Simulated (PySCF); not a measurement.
**GeH₃ radical: a look at the electrons**

Aim: take GeH₃ radical and analyse its density (charges, bond critical points, surface potential), see where an electron leaves and enters and measure its response to a uniform field.

The runs use PySCF 2.14.0; levels as typed in each script, gas phase, geometry from GFN2-xTB.

## (1) The system as given

4 atoms, charge 0, spin multiplicity 2.

Bond lengths: Ge1–H2 1.541 Å, Ge1–H3 1.541 Å, Ge1–H4 1.541 Å. Angles: H2–Ge1–H3 102.5°, H2–Ge1–H4 102.5°, H3–Ge1–H4 102.5°.

As a file:

```xyz
4
GeH3
Ge    0.0000    0.0000    0.0573
H     1.3266    0.4081   -0.6118
H    -0.3099   -1.3529   -0.6117
H    -1.0167    0.9448   -0.6118
```

## (2) Density, bond paths and surface potential (r2SCAN/def2-svp)

File input.py:

```python
import numpy as np
from pyscf import gto, scf, dft
from pyscf.scf import atom_ks, atom_hf
from scipy.linalg import block_diag

def solve(mol, dm0=None, hcore=None):
    mf = (dft.UKS if mol.spin else dft.RKS)(mol, xc='r2scan')
    mf.grids.level = 3
    mf = mf.density_fit(auxbasis='def2-universal-jkfit')
    mf.conv_tol, mf.max_cycle = 1e-8, 80
    if hcore is not None:
        mf.get_hcore = lambda *args: hcore
    mf.kernel(dm0)
    if not mf.converged:
        mf = mf.newton().run(mf.mo_coeff, mf.mo_occ, max_cycle=30)
    assert mf.converged, 'SCF not converged'
    return mf

mol = gto.M(atom='''
Ge     0.00000     0.00000     0.05735
H      1.32658     0.40806    -0.61177
H     -0.30990    -1.35290    -0.61173
H     -1.01674     0.94478    -0.61175
''', basis='def2-svp', charge=0, spin=1, verbose=4)
mf = solve(mol)
mf.analyze()
# spherically averaged free atoms, for the promolecule
atm = atom_ks.get_atm_nrks(mol, xc='r2scan')
pro = block_diag(*[(atm[a[0]][2] * atm[a[0]][3]) @ atm[a[0]][2].T for a in mol._atom])
np.savez('result.npz', e=mf.e_tot, c=mf.mo_coeff, occ=mf.mo_occ, eps=mf.mo_energy, pro=pro, dip=mf.dip_moment(verbose=0), s2=mf.spin_square()[0])
```

Started as:

```bash
$ OMP_NUM_THREADS=1 python input.py
```

The program printed:

```text
[ENV] PYSCF_TMPDIR <dir>
[ENV] PYSCF_MAX_MEMORY 1650
[INPUT] verbose = 4
[INPUT] num. atoms = 4
[INPUT] num. electrons = 35
[INPUT] charge = 0
[INPUT] spin (= nelec alpha-beta = 2S) = 1
[INPUT] symmetry False subgroup None
[INPUT] Mole.unit = angstrom
[INPUT] Symbol           X                Y                Z      unit          X                Y                Z       unit  Magmom
[INPUT]  1 Ge     0.000000000000   0.000000000000   0.057350000000 AA    0.000000000000   0.000000000000   0.108375793244 Bohr   0.0
[INPUT]  2 H      1.326580000000   0.408060000000  -0.611770000000 AA    2.506872882326   0.771121642390  -1.156077751225 Bohr   0.0
[INPUT]  3 H     -0.309900000000  -1.352900000000  -0.611730000000 AA   -0.585626126003  -2.556610473924  -1.156002162180 Bohr   0.0
[INPUT]  4 H     -1.016740000000   0.944780000000  -0.611750000000 AA   -1.921360139890   1.785375447967  -1.156039956703 Bohr   0.0

nuclear repulsion = 33.6310054175898
number of shells = 21
number of NR pGTOs = 95
number of NR cGTOs = 47
basis = def2-svp
ecp = {}

******** <class 'pyscf.df.df_jk.DFUKS'> ********
method = DFUKS
initial guess = minao
damping factor = 0
level_shift factor = 0
DIIS = <class 'pyscf.scf.diis.CDIIS'>
diis_start_cycle = 1
diis_space = 8
diis_damp = 0
SCF conv_tol = 1e-08
SCF conv_tol_grad = None
SCF max_cycles = 80
direct_scf = False
number electrons alpha = 18  beta = 17
XC library pyscf.dft.libxc version 7.0.0
    S. Lehtola, C. Steigemann, M. J.T. Oliveira, and M. A.L. Marques.,  SoftwareX 7, 1–5 (2018)
XC functionals = r2scan
    J. W. Furness, A. D. Kaplan, J. Ning, J. P. Perdew, and J. Sun.,  J. Phys. Chem. Lett. 11, 8208-8215 (2020)
    J. W. Furness, A. D. Kaplan, J. Ning, J. P. Perdew, and J. Sun.,  J. Phys. Chem. Lett. 11, 9248-9248 (2020)
    J. W. Furness, A. D. Kaplan, J. Ning, J. P. Perdew, and J. Sun.,  J. Phys. Chem. Lett. 11, 8208-8215 (2020)
    J. W. Furness, A. D. Kaplan, J. Ning, J. P. Perdew, and J. Sun.,  J. Phys. Chem. Lett. 11, 9248-9248 (2020)
radial grids:
    Treutler-Ahlrichs [JCP 102, 346 (1995); DOI:10.1063/1.469408] (M4) radial grids

becke partition: Becke, JCP 88, 2547 (1988); DOI:10.1063/1.454033
pruning grids: <function nwchem_prune at 0x7f20bfb9f600>
grids dens level: 3
symmetrized grids: False
atomic radii adjust function: <function treutler_atomic_radii_adjust at 0x7f20bfb9fba0>
small_rho_cutoff = 0
Set gradient conv threshold to 0.0001
tot grids = 50064
init E= -2077.7221938365
[... the frontier-level lines of each cycle are left out ...]


cycle= 1 E= -2078.45535186264  delta_E= -0.733  |g|= 0.261  |ddm|= 1.26
cycle= 2 E= -2078.4514586121  delta_E= 0.00389  |g|= 0.304  |ddm|= 0.324
cycle= 3 E= -2078.47168634168  delta_E= -0.0202  |g|= 0.0109  |ddm|= 0.188
cycle= 4 E= -2078.47174418904  delta_E= -5.78e-05  |g|= 0.00319  |ddm|= 0.0223
cycle= 5 E= -2078.471751345  delta_E= -7.16e-06  |g|= 0.000611  |ddm|= 0.0049
cycle= 6 E= -2078.47175175018  delta_E= -4.05e-07  |g|= 0.00026  |ddm|= 0.00143
cycle= 7 E= -2078.4717518299  delta_E= -7.97e-08  |g|= 6.79e-05  |ddm|= 0.000566
cycle= 8 E= -2078.47175183888  delta_E= -8.98e-09  |g|= 1.35e-05  |ddm|= 0.000216
Extra cycle  E= -2078.47175183925  delta_E= -3.76e-10  |g|= 7.34e-06  |ddm|= 4.26e-05
converged SCF energy = -2078.47175183925  <S^2> = 0.75247685  2S+1 = 2.0024753
**** SCF Summaries ****
Total Energy =                       -2078.471751839253557
Nuclear Repulsion Energy =              33.631005417589847
One-electron Energy =                -2962.871167620291544
Two-electron Energy =                  850.768410363448425
Two-electron Coulomb Energy =          930.878913499977671
DFT Exchange-Correlation Energy =      -80.110503136529218
**** MO energy ****
                             alpha | beta                alpha | beta
MO #1   energy= -398.113204342333  | -398.111620595241  occ= 1 | 1
MO #2   energy= -49.5780034415462  | -49.5781804161136  occ= 1 | 1
MO #3   energy= -44.0807990228137  | -44.0790302838118  occ= 1 | 1
MO #4   energy= -44.0790468463066  | -44.0788108593246  occ= 1 | 1
MO #5   energy= -44.0790468235059  | -44.0788108061613  occ= 1 | 1
MO #6   energy= -6.16029040756532  | -6.15910846740172  occ= 1 | 1
MO #7   energy= -4.31613751321423  | -4.31324716006423  occ= 1 | 1
MO #8   energy= -4.31188063022385  | -4.31109052050449  occ= 1 | 1
MO #9   energy= -4.31188056047481  | -4.31109046343909  occ= 1 | 1
MO #10  energy= -1.12674554373789  | -1.12312812187974  occ= 1 | 1
MO #11  energy= -1.12674499242438  | -1.1231274188347   occ= 1 | 1
MO #12  energy= -1.12637019644296  | -1.12107599163048  occ= 1 | 1
MO #13  energy= -1.12214391367945  | -1.12002246464901  occ= 1 | 1
MO #14  energy= -1.1221432725364   | -1.1200215794997   occ= 1 | 1
MO #15  energy= -0.52621081668162  | -0.501811845073233 occ= 1 | 1
MO #16  energy= -0.316683531746695 | -0.306422326554572 occ= 1 | 1
MO #17  energy= -0.316679057190536 | -0.306418378660962 occ= 1 | 1
MO #18  energy= -0.228731882634201 | -0.14358156923789  occ= 1 | 0
MO #19  energy= 0.0230552432346079 | 0.0502189995953516 occ= 0 | 0
MO #20  energy= 0.0230591013608098 | 0.0502268419388022 occ= 0 | 0
MO #21  energy= 0.0645941957271821 | 0.0771887444337391 occ= 0 | 0
MO #22  energy= 0.18141558186248   | 0.215045951317028  occ= 0 | 0
MO #23  energy= 0.293743440664351  | 0.303074475668393  occ= 0 | 0
MO #24  energy= 0.293749921744362  | 0.303077958505924  occ= 0 | 0
MO #25  energy= 0.310360207352179  | 0.35084930015861   occ= 0 | 0
MO #26  energy= 0.335641496247149  | 0.359400064542052  occ= 0 | 0
MO #27  energy= 0.335645756653443  | 0.35941305438312   occ= 0 | 0
MO #28  energy= 0.426787918466169  | 0.46199181798767   occ= 0 | 0
MO #29  energy= 0.474445282197173  | 0.498425209994721  occ= 0 | 0
MO #30  energy= 0.474451901915453  | 0.498428218260846  occ= 0 | 0
MO #31  energy= 0.629199776603472  | 0.637781001017267  occ= 0 | 0
MO #32  energy= 0.859734135312744  | 0.878170063736735  occ= 0 | 0
MO #33  energy= 0.859735820899764  | 0.878202489344091  occ= 0 | 0
MO #34  energy= 1.37041629617343   | 1.37550986948838   occ= 0 | 0
MO #35  energy= 1.43253343696958   | 1.43959645860209   occ= 0 | 0
MO #36  energy= 1.43253642107705   | 1.43961127171539   occ= 0 | 0
MO #37  energy= 1.68735092620183   | 1.69430413972141   occ= 0 | 0
MO #38  energy= 1.71628585876119   | 1.72625649371902   occ= 0 | 0
MO #39  energy= 1.71630210053661   | 1.72627422738363   occ= 0 | 0
MO #40  energy= 1.92063654477478   | 1.92745639913906   occ= 0 | 0
MO #41  energy= 1.92065548140125   | 1.92749969594793   occ= 0 | 0
MO #42  energy= 1.93945598758949   | 1.9451642903063    occ= 0 | 0
MO #43  energy= 2.39878040472213   | 2.40664978860853   occ= 0 | 0
MO #44  energy= 2.39878633346795   | 2.40667084863991   occ= 0 | 0
MO #45  energy= 2.42847093854228   | 2.43866642516165   occ= 0 | 0
MO #46  energy= 2.71074022293223   | 2.71628534739658   occ= 0 | 0
...
spin_pop of  0 Ge 4dyz     -0.00052
spin_pop of  0 Ge 4dz^2     0.00021
spin_pop of  0 Ge 4dxz     -0.00052
spin_pop of  0 Ge 4dx2-y2    0.00005
spin_pop of  0 Ge 5dxy      0.00003
spin_pop of  0 Ge 5dyz     -0.00013
spin_pop of  0 Ge 5dz^2     0.00005
spin_pop of  0 Ge 5dxz     -0.00013
spin_pop of  0 Ge 5dx2-y2    0.00003
spin_pop of  1 H 1s        0.01845
spin_pop of  1 H 2s        0.00018
spin_pop of  1 H 2px      -0.00000
spin_pop of  1 H 2py      -0.00001
spin_pop of  1 H 2pz      -0.00013
spin_pop of  2 H 1s        0.01844
spin_pop of  2 H 2s        0.00018
spin_pop of  2 H 2px      -0.00001
spin_pop of  2 H 2py      -0.00000
spin_pop of  2 H 2pz      -0.00013
spin_pop of  3 H 1s        0.01846
spin_pop of  3 H 2s        0.00018
spin_pop of  3 H 2px      -0.00001
spin_pop of  3 H 2py      -0.00001
spin_pop of  3 H 2pz      -0.00013
 ** Mulliken Spin Density (per atom)  **
spin density of  0 Ge =      0.94454
spin density of  1 H =      0.01848
spin density of  2 H =      0.01848
spin density of  3 H =      0.01850
 ** Mulliken pop alpha/beta on meta-lowdin orthogonal AOs **
 ** Mulliken pop       alpha | beta **
pop of  0 Ge 1s        1.00000 | 1.00000
pop of  0 Ge 2s        0.99999 | 0.99998
pop of  0 Ge 3s        0.99987 | 0.99986
pop of  0 Ge 4s        0.74729 | 0.58332
pop of  0 Ge 5s        0.00291 | 0.00228
pop of  0 Ge 2px       1.00000 | 1.00000
pop of  0 Ge 2py       1.00000 | 1.00000
pop of  0 Ge 2pz       1.00000 | 1.00000
pop of  0 Ge 3px       0.99996 | 0.99997
pop of  0 Ge 3py       0.99996 | 0.99997
pop of  0 Ge 3pz       0.99997 | 0.99995
pop of  0 Ge 4px       0.43697 | 0.42365
pop of  0 Ge 4py       0.43697 | 0.42365
pop of  0 Ge 4pz       0.77503 | 0.01952
pop of  0 Ge 5px       0.00467 | 0.00450
pop of  0 Ge 5py       0.00467 | 0.00450
pop of  0 Ge 5pz       0.00040 | 0.00107
pop of  0 Ge 3dxy      0.99945 | 0.99950
pop of  0 Ge 3dyz      0.99935 | 0.99968
pop of  0 Ge 3dz^2     0.99952 | 0.99977
pop of  0 Ge 3dxz      0.99935 | 0.99968
pop of  0 Ge 3dx2-y2    0.99945 | 0.99950
pop of  0 Ge 4dxy      0.00083 | 0.00078
pop of  0 Ge 4dyz      0.00063 | 0.00114
pop of  0 Ge 4dz^2     0.00077 | 0.00055
pop of  0 Ge 4dxz      0.00063 | 0.00114
pop of  0 Ge 4dx2-y2    0.00083 | 0.00078
pop of  0 Ge 5dxy      0.00020 | 0.00017
pop of  0 Ge 5dyz      0.00019 | 0.00032
pop of  0 Ge 5dz^2     0.00040 | 0.00035
pop of  0 Ge 5dxz      0.00019 | 0.00032
pop of  0 Ge 5dx2-y2    0.00020 | 0.00017
pop of  1 H 1s        0.52693 | 0.50848
pop of  1 H 2s        0.00165 | 0.00148
pop of  1 H 2px       0.00085 | 0.00085
pop of  1 H 2py       0.00012 | 0.00013
pop of  1 H 2pz       0.00025 | 0.00038
pop of  2 H 1s        0.52693 | 0.50849
pop of  2 H 2s        0.00165 | 0.00148
pop of  2 H 2px       0.00008 | 0.00009
pop of  2 H 2py       0.00088 | 0.00088
pop of  2 H 2pz       0.00025 | 0.00038
pop of  3 H 1s        0.52694 | 0.50847
pop of  3 H 2s        0.00165 | 0.00148
pop of  3 H 2px       0.00052 | 0.00052
pop of  3 H 2py       0.00045 | 0.00046
pop of  3 H 2pz       0.00025 | 0.00038
In total            18.00000 | 17.00000
 ** Mulliken atomic charges   ( Nelec_alpha | Nelec_beta ) **
charge of  0Ge =      0.12336  (    16.41059     15.46605 )
charge of  1H =     -0.04112  (     0.52980      0.51132 )
charge of  2H =     -0.04112  (     0.52980      0.51132 )
charge of  3H =     -0.04112  (     0.52981      0.51131 )
Dipole moment(X, Y, Z, Debye): -0.00002,  0.00008,  0.41191
Spherically averaged atomic KS for {'H', 'Ge'}

******** <class 'pyscf.scf.atom_ks.AtomSphAverageRKS'> ********
method = AtomSphAverageRKS
initial guess = vsap
damping factor = 0
level_shift factor = 0
diis_start_cycle = 1
diis_space = 12
SCF conv_tol = 1e-09
SCF conv_tol_grad = None
SCF max_cycles = 50
direct_scf = True
direct_scf_tol = 1e-13
XC library pyscf.dft.libxc version 7.0.0
    S. Lehtola, C. Steigemann, M. J.T. Oliveira, and M. A.L. Marques.,  SoftwareX 7, 1–5 (2018)
XC functionals = r2scan
    J. W. Furness, A. D. Kaplan, J. Ning, J. P. Perdew, and J. Sun.,  J. Phys. Chem. Lett. 11, 8208-8215 (2020)
    J. W. Furness, A. D. Kaplan, J. Ning, J. P. Perdew, and J. Sun.,  J. Phys. Chem. Lett. 11, 9248-9248 (2020)
    J. W. Furness, A. D. Kaplan, J. Ning, J. P. Perdew, and J. Sun.,  J. Phys. Chem. Lett. 11, 8208-8215 (2020)
    J. W. Furness, A. D. Kaplan, J. Ning, J. P. Perdew, and J. Sun.,  J. Phys. Chem. Lett. 11, 9248-9248 (2020)
radial grids:
    Treutler-Ahlrichs [JCP 102, 346 (1995); DOI:10.1063/1.469408] (M4) radial grids

becke partition: Becke, JCP 88, 2547 (1988); DOI:10.1063/1.454033
pruning grids: <function nwchem_prune at 0x7f20bfb9f600>
grids dens level: 3
symmetrized grids: False
atomic radii adjust function: <function treutler_atomic_radii_adjust at 0x7f20bfb9fba0>
User specified grid scheme (100, 434)
small_rho_cutoff = 0
Set gradient conv threshold to 3.16228e-05
tot grids = 22928
init E= -2042.94518794534
cycle= 1 E= -2042.9408831928  delta_E= 0.0043  |g|=    0  |ddm|= 0.354
cycle= 2 E= -2042.9267450428  delta_E= 0.0141  |g|=    0  |ddm|= 0.58
cycle= 3 E= -2042.97161494532  delta_E= -0.0449  |g|=    0  |ddm|= 0.297
cycle= 4 E= -2042.971531883  delta_E= 8.31e-05  |g|=    0  |ddm|= 0.0487
cycle= 5 E= -2042.97187467154  delta_E= -0.000343  |g|=    0  |ddm|= 0.0271
cycle= 6 E= -2042.97187422387  delta_E= 4.48e-07  |g|=    0  |ddm|= 0.00342
cycle= 7 E= -2042.97187607634  delta_E= -1.85e-06  |g|=    0  |ddm|= 0.00197
cycle= 8 E= -2042.97187607433  delta_E= 2.01e-09  |g|=    0  |ddm|= 0.000216
cycle= 9 E= -2042.97187608338  delta_E= -9.05e-09  |g|=    0  |ddm|= 0.000137
cycle= 10 E= -2042.97187608337  delta_E= 4.55e-12  |g|=    0  |ddm|= 1.02e-05
Extra cycle  E= -2042.97187608336  delta_E= 1.09e-11  |g|=    0  |ddm|= 1.68e-05
Atomic HF for atom  Ge  converged. SCF energy = -2042.97187608336

******** <class 'pyscf.scf.atom_ks.AtomSphAverageRKS'> ********
method = AtomSphAverageRKS
initial guess = vsap
damping factor = 0
level_shift factor = 0
diis_start_cycle = 1
diis_space = 12
SCF conv_tol = 1e-09
SCF conv_tol_grad = None
SCF max_cycles = 50
direct_scf = True
direct_scf_tol = 1e-13
XC library pyscf.dft.libxc version 7.0.0
    S. Lehtola, C. Steigemann, M. J.T. Oliveira, and M. A.L. Marques.,  SoftwareX 7, 1–5 (2018)
XC functionals = r2scan
    J. W. Furness, A. D. Kaplan, J. Ning, J. P. Perdew, and J. Sun.,  J. Phys. Chem. Lett. 11, 8208-8215 (2020)
    J. W. Furness, A. D. Kaplan, J. Ning, J. P. Perdew, and J. Sun.,  J. Phys. Chem. Lett. 11, 9248-9248 (2020)
    J. W. Furness, A. D. Kaplan, J. Ning, J. P. Perdew, and J. Sun.,  J. Phys. Chem. Lett. 11, 8208-8215 (2020)
    J. W. Furness, A. D. Kaplan, J. Ning, J. P. Perdew, and J. Sun.,  J. Phys. Chem. Lett. 11, 9248-9248 (2020)
radial grids:
    Treutler-Ahlrichs [JCP 102, 346 (1995); DOI:10.1063/1.469408] (M4) radial grids

becke partition: Becke, JCP 88, 2547 (1988); DOI:10.1063/1.454033
pruning grids: <function nwchem_prune at 0x7f20bfb9f600>
grids dens level: 3
symmetrized grids: False
atomic radii adjust function: <function treutler_atomic_radii_adjust at 0x7f20bfb9fba0>
User specified grid scheme (100, 434)
small_rho_cutoff = 0
Set gradient conv threshold to 3.16228e-05
tot grids = 26240
init E= 33.1889409602415
cycle= 1 E= 33.1796358837908  delta_E= -0.00931  |g|=    0  |ddm|= 0.232
cycle= 2 E= 33.1796219832299  delta_E= -1.39e-05  |g|=    0  |ddm|= 0.00887
cycle= 3 E= 33.1796219546643  delta_E= -2.86e-08  |g|=    0  |ddm|= 0.000402
cycle= 4 E= 33.1796219546056  delta_E= -5.87e-11  |g|=    0  |ddm|= 1.82e-05
Extra cycle  E= 33.1796219546055  delta_E= -1.21e-13  |g|=    0  |ddm|= 8.26e-07
Atomic HF for atom  H  converged. SCF energy = 33.1796219546055
```

It took 7.2 s on 1 thread of Intel Xeon Platinum 8259CL at 2.50GHz (Skylake/Cascade Lake), shared host; peak memory 0.23 GiB.

The free atoms at the end serve only for the promolecule density; their printed energies are not used.

## (3) Post-processing

Deformation density: the molecule less spherical free atoms.

Ge1–H2 and Ge1–H4: +0.22 e/Å³ at the bond critical point (bond length 1.54 Å, Mayer order 1.0). In all, 0.7 electrons are displaced relative to the promolecule.

Topology of the density (QTAIM).

4 nuclei, 3 bond, 0 ring and 0 cage critical points: 4 − 3 + 0 − 0 = 1, as the Poincaré–Hopf relation requires.

```json
{"bond": "Ge1–H2 (×3)", "length (Å)": "1.541", "ρ (a.u.)": "0.130", "∇²ρ (a.u.)": "+0.03", "ε": "0.00", "H (a.u.)": "−0.079"}
```

Polar or intermediate (positive Laplacian, negative energy density H): ρ = 0.130, ∇²ρ = +0.03, H = −0.079 a.u.

On the 0.001 a.u. surface of the density.

Highest: 0.55 V, about equally far (2.2 Å) from Ge1, H2 and H3, and at symmetry-equivalent points. Lowest: −0.04 V, 1.5 Å from H3, and at symmetry-equivalent points.

About 62 Å³; the dipole moment is 0.4 D.

Spin density.

Hirshfeld spin populations: Ge1 +0.83 and H2, H3 and H4 +0.06. ⟨S²⟩ = 0.75, against 0.75 for a pure state.

(Continued in part 2 of 3.)
